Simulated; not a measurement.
# K: one candidate structure, part 2 of 2

Where does K go from the start given, structure reported for this formula (Im-3m, No. 229)?

DFT r2SCAN, scalar-relativistic, plane waves, PAW.

**4. Relaxation repeated**

input.yaml reads:

```yaml
crystal:
  lattice:
    - [-2.6696809232, 2.6696809232, 2.6696809232]
    - [2.6696809232, -2.6696809232, 2.6696809232]
    - [2.6696809232, 2.6696809232, -2.6696809232]
  atoms:
    - { symbol: K, position: [0.0, 0.0, 0.0] }
basis:
  ecutwfc: 500
kpoints:
  mp_grid: { grid: [14, 14, 14] }
hamiltonian:
  xc: r2scan
scf:
  occupations: { method: gaussian, width: 0.1 }
output:
  forces: true
  stress: true
  eigenvalues: true
relax:
  adjacent_minimum: "off"
  f_tol: 0.01
  max_steps: 80
  cell: { stress_tol: 0.05 }
```

What it wrote:

```text
Warning: RAYON_NUM_THREADS=1 ignored (pool sized by the plan → 1); use --threads N
Engine: dft, x86_64-unknown-linux-gnu
Pseudopotentials: kind: paw
Pseudopotential: K, paw, valence charge 9, recommended cutoff 500 eV (meta_gga), K.paw
Functional definition: r2SCAN
  parameter k0 = 0.174
  parameter k1 = 0.065
  parameter a1 = 4.9479
  exchange = r2scan_x(k0 = k0, k1 = k1, a1 = a1)
  correlation = r2scan_c
Crystal: 1 atoms, lattice volume = 76.109 Å³
Basis set: ecut = 500 eV, 1961 PW (Γ), exchange–correlation on 144×144×144 points (64 copies of the dense FFT grid, shifted against one another)
Bands: 9, of which v1, the nominal top of the filled ones, is band 5 counted from 1 (4 counted from 0)
Symmetry: 48 space group operations
Space group: Im-3m (ITA 229), of the structure as read, at distance tolerance 4.2e-5 Å
k-points: 104 of 2744
Non-local potential: K, projectors of the file, l = 0: 3, l = 1: 2, l = 2: 2
PAW form: soft (Blöchl's): semilocal exchange-correlation on the pseudo side does not see the compensation charge
PAW frozen core: K, regenerated for the run's functional (the file was generated under x = pbe(κ = 0.804, μ = 0.2195149727645171), c = pbe(β = 0.06672455060314922))
PAW one-centre angular grid: K, 302 points (default); XC on 160 Gauss nodes
Initial density: superposition of atomic densities (neutral atoms: chi_scale 0, normalization atom), corrected by the library's trained network
Initial wavefunctions: pseudopotential atomic-orbital guess
Functional: x = r2scan, c = r2scan; τ floored in thin density (d = 2e-4 eV/Å³)
SCF iter   1: F=—  HF=-1542.480264 eV  |F-HF|=—  |Δ(HF+E_count)|=         —  Δρ=2.21e-3  dr2=1.46e-3  dr2_τ=1.34e-4  ethr=1.77e-3  ⟨swp⟩=5.3  Hψ=6987  notcnv=0
preconditioner: auto → Kerker (q_TF=auto, 1.911 Å⁻¹)  [metal: Δε(μ)=0.054 eV  Ē_g=4.409 eV  σ=0.100 eV  W_gap=0.30  n_scr=12 (ndim 8)  ℏωp=4.3 eV  f_vac=0.000  D(μ)=0.79/eV (n_scr^D=0)]
SCF iter   2: F=—  HF=-1542.480054 eV  |F-HF|=—  |Δ(HF+E_count)|=   2.10e-4  Δρ=1.11e-3  dr2=3.93e-4  dr2_τ=1.96e-5  ethr=1.62e-5  ⟨swp⟩=2.4  Hψ=2522  notcnv=0  defer=38
SCF iter   3: F=—  HF=-1542.480671 eV  |F-HF|=—  |Δ(HF+E_count)|=   6.16e-4  Δρ=2.00e-4  dr2=5.08e-5  dr2_τ=4.66e-6  ethr=4.37e-6  ⟨swp⟩=2.4  Hψ=1292  notcnv=0  defer=38
SCF iter   4: F=—  HF=-1542.480717 eV  |F-HF|=—  |Δ(HF+E_count)|=   4.66e-5  Δρ=6.98e-5  dr2=7.01e-6  dr2_τ=1.73e-7  ethr=5.65e-7  ⟨swp⟩=2.5  Hψ=1273  notcnv=0  defer=38
SCF iter   5: F=—  HF=-1542.480719 eV  |F-HF|=—  |Δ(HF+E_count)|=   1.67e-6  Δρ=1.33e-5  dr2=1.19e-7  dr2_τ=1.36e-8  ethr=7.79e-8  ⟨swp⟩=2.5  Hψ=1360  notcnv=0  defer=38
SCF iter   6: F=-1542.480719 eV  HF=-1542.480719 eV  |F-HF|=3.99e-9  |Δ(HF+E_count)|=   2.20e-7  Δρ=1.40e-6  dr2=1.38e-9  dr2_τ=9.02e-11  ethr=1.11e-9  ⟨swp⟩=6.3  Hψ=5282  notcnv=0
SCF 1 converged in 6 iterations: F = -1542.480719 eV  dr2 = 1.38e-9
relax step   1: F+E_penalty+E_count = -1542.48071903 eV  Δ(F+E_penalty+E_count) = +0.000e0 eV  max|allowed force component| = 0.000e0 eV/Å  Δτ_max = 0.0000 Å  P = +0.016 GPa  Ω = 76.109 Å³  (6 SCF iters, dr2 threshold 1.00e-7 eV, accepted)
Initial density: handed on by an earlier stage of this run
Initial wavefunctions: pseudopotential atomic-orbital guess (no wavefunctions were taken with the density)
iter 1 solved again at ethr=6.85e-8 eV; its pass at ethr=3.10e-3 eV (dr2=6.17e-6 eV) is discarded
SCF iter   1: F=—  HF=-1542.480720 eV  |F-HF|=—  |Δ(HF+E_count)|=         —  Δρ=1.39e-6  dr2=1.40e-9  dr2_τ=1.04e-10  ethr=6.85e-8  ⟨swp⟩=3.2  Hψ=10050  notcnv=0
eigensolver tolerance schedule: the retry pair's looser diagonalisation over-reported the residual by 4405.99 of it (diagonalisation noise at 0.11 of the residual, at the tolerance the schedule requests for it); recorded, not acted on — ethr = c·dr2/N_el stays at c = 1.0e-1
preconditioner: auto → Kerker (q_TF=auto, 1.911 Å⁻¹)  [metal: Δε(μ)=0.053 eV  Ē_g=4.373 eV  σ=0.100 eV  W_gap=0.29  n_scr=12 (ndim 8)  ℏωp=4.3 eV  f_vac=0.000  D(μ)=0.80/eV (n_scr^D=0)]
SCF iter   2: F=—  HF=-1542.480719 eV  |F-HF|=—  |Δ(HF+E_count)|=   1.21e-6  Δρ=8.90e-7  dr2=5.66e-10  dr2_τ=2.74e-11  ethr=1.55e-11  ⟨swp⟩=2.2  Hψ=1421  notcnv=0
SCF iter   3: F=—  HF=-1542.480719 eV  |F-HF|=—  |Δ(HF+E_count)|=   2.07e-9  Δρ=1.82e-7  dr2=3.17e-11  dr2_τ=1.95e-11  ethr=6.29e-12  ⟨swp⟩=2.0  Hψ=1306  notcnv=0
SCF iter   4: F=-1542.480719 eV  HF=-1542.480719 eV  |F-HF|=2.27e-13  |Δ(HF+E_count)|=  5.28e-11  Δρ=6.79e-8  dr2=4.86e-12  dr2_τ=3.55e-13  ethr=1.00e-12  ⟨swp⟩=6.2  Hψ=4417  notcnv=0
SCF 2 converged in 4 iterations: F = -1542.480719 eV  dr2 = 4.86e-12
relax step   2: F+E_penalty+E_count = -1542.48071903 eV  Δ(F+E_penalty+E_count) = -1.104e-9 eV  max|allowed force component| = 0.000e0 eV/Å  Δτ_max = 0.0000 Å  P = +0.016 GPa  Ω = 76.109 Å³  stress off target by 1.63e-2 GPa  SCF on the basis re-selected at this cell (its energy is not comparable with the rows above)  (4 SCF iters)
basis re-selected at this cell: Δ(F+E_penalty+E_count) = -1.104e-9 eV, ΔP = +0.000 GPa vs the last step (what re-selecting the basis moved, of the pressure what is left beyond the Pulay correction that the steps carried, after the strain that the cell walked since its last selection, with what the two solves' SCF thresholds leave and, on support functions, any second-order correction that the steps lacked; it is no measure of the basis error at this ecutwfc). This SCF's stress stands 1.63e-2 GPa from its target on what of the cell is left free (relax.cell.stress_tol is 5.00e-2 GPa) and its largest allowed force component is 0.00e0 eV/Å (relax.f_tol is 1.00e-2 eV/Å): within both
SCF converged after 4 iterations
Free energy (F): -1542.480719 eV
Harris-Foulkes:  -1542.480719 eV  (|F-HF|=2.27e-13)
Internal energy: -1542.476740 eV  (E = F + TS)
E sigma→0 (E₀):  -1542.478730 eV
Entropy (-TS):   -0.003979 eV (-3.979 meV/atom)
Fermi energy:    1.668895 eV
--- Per-component energies (eV) ---
  E_band       = -150.799895
  E_kinetic    = 252.167495
  E_local      = -761.480584  (includes V_loc(G=0)·N_el)
  E_nonlocal   = 12.762588
  E_hartree    = 271.872434
  E_xc         = -132.217473
  E_vxc        = -184.007505  (∫ρ·V_xc dr)
  E_paw        = -787.893934  (= ΣΔE_a)
  E_vpaw       = -25.168001  (= ΣTr[D̂ρ^β])
  E_aug_tail   = -0.000002  (compensation charges beyond the density's cutoff)
  E_vtau       = 11.181281  (kinetic-family band-sum trace: ∫τ·v_τ [+ j·A + Jᵃ·Aᵃ] dr)
  E_ewald      = -397.491078
  E_core_change = -0.196185  (= ΣΔE_core)
  E_smearing   = -0.003979  (= −TS)
  E_closure    = 0.000000  (closes the sum)
  Σ components = -1542.480719   (vs F -1542.480719, Δ=0.00e0)
--- Forces (eV/Å), atoms counted from 1 ---
  atom   1  K      0.00000000    -0.00000000    -0.00000000
  max |Σ_I F_I| component: 1.08e-30 eV/Å
--- Stress (GPa, compression-positive) ---
        0.016285       0.000000       0.000000
        0.000000       0.016285       0.000000
        0.000000      -0.000000       0.016285
  P = ⅓ Tr σ = 0.0163 GPa (0.163 kbar)
--- Band table (eV; the first three rows and the last of 104) ---
  k-point 0: bands = ["-31.9280", "-14.6020", "-14.6020", "-14.6020", "-0.5804", "6.3941", "6.3941", "6.3941", "7.3250"]
  k-point 1: bands = ["-31.9278", "-14.6051", "-14.6030", "-14.6020", "-0.5144", "6.2880", "6.2991", "6.4447", "7.1844"]
  k-point 2: bands = ["-31.9273", "-14.6139", "-14.6059", "-14.6020", "-0.3184", "5.8697", "6.0658", "6.5953", "7.0655"]
  k-point 103: bands = ["-31.9214", "-14.6468", "-14.6468", "-14.6468", "3.4788", "3.4788", "5.3499", "5.3499", "5.3499"]
--- Relaxed structure (1 steps of the walk, 1 accepted, 1 SCFs on fresh bases) ---
  F+E_penalty+E_count = -1542.48071903 eV   max|allowed force component| = 0.000e0 eV/Å   (the final SCF, on the basis selected at the relaxed cell)
  cell:  # Å, volume = 76.1094 Å³
    - [-2.6696809232, 2.6696809232, 2.6696809232]
    - [2.6696809232, -2.6696809232, 2.6696809232]
    - [2.6696809232, 2.6696809232, -2.6696809232]
  atoms:
    - { symbol: K, position: [0.0, 0.0, 0.0] }
```

Wall time 12 s (1 thread of an x86-64 CPU, shared host); peak memory 0.67 GiB.

Relaxation path:

```
step  E - E(step 1) (eV/cell)  largest force component (eV/Å)  pressure (GPa)  volume (Å³)
   1                   0.0000                          0.0000            0.02        76.11
   2                   0.0000                          0.0000            0.02        76.11
```

Step 1 is the start. Step 2 repeats the geometry before it on a plane-wave basis chosen anew for that cell, so its energy need not be comparable with the rows above.

Lengths and angles in the start's conventional setting:

|  | before | after | change |
| --- | --- | --- | --- |
| a (Å) | 5.339 | 5.339 | 0.0 % |
| b (Å) | 5.339 | 5.339 | 0.0 % |
| c (Å) | 5.339 | 5.339 | 0.0 % |
| volume (Å³/atom) | 76.11 | 76.11 | 0.0 % |
| shortest distance (Å) | 4.624 | 4.624 | 0.0 % |
| space group (0.01 Å) | Im-3m | Im-3m | same |

The run keeps the 48 symmetry operations of the start, so it could not have lowered the symmetry.

**5. Results**

What follows sums up all 2 parts. Changes of volume or cell count from the first structure of part 1.

| quantity | value |
| --- | --- |
| cell (conventional) | a = 5.339 Å, b = 5.339 Å, c = 5.339 Å, α = 90.00°, β = 90.00°, γ = 90.00° |
| space group | Im-3m (No. 229) |
| volume | 76.11 Å³/atom |
| gap on the mesh | none (metal) |

The space group stayed Im-3m, and from the first guess the volume went from 71.77 to 76.11 Å³/atom.
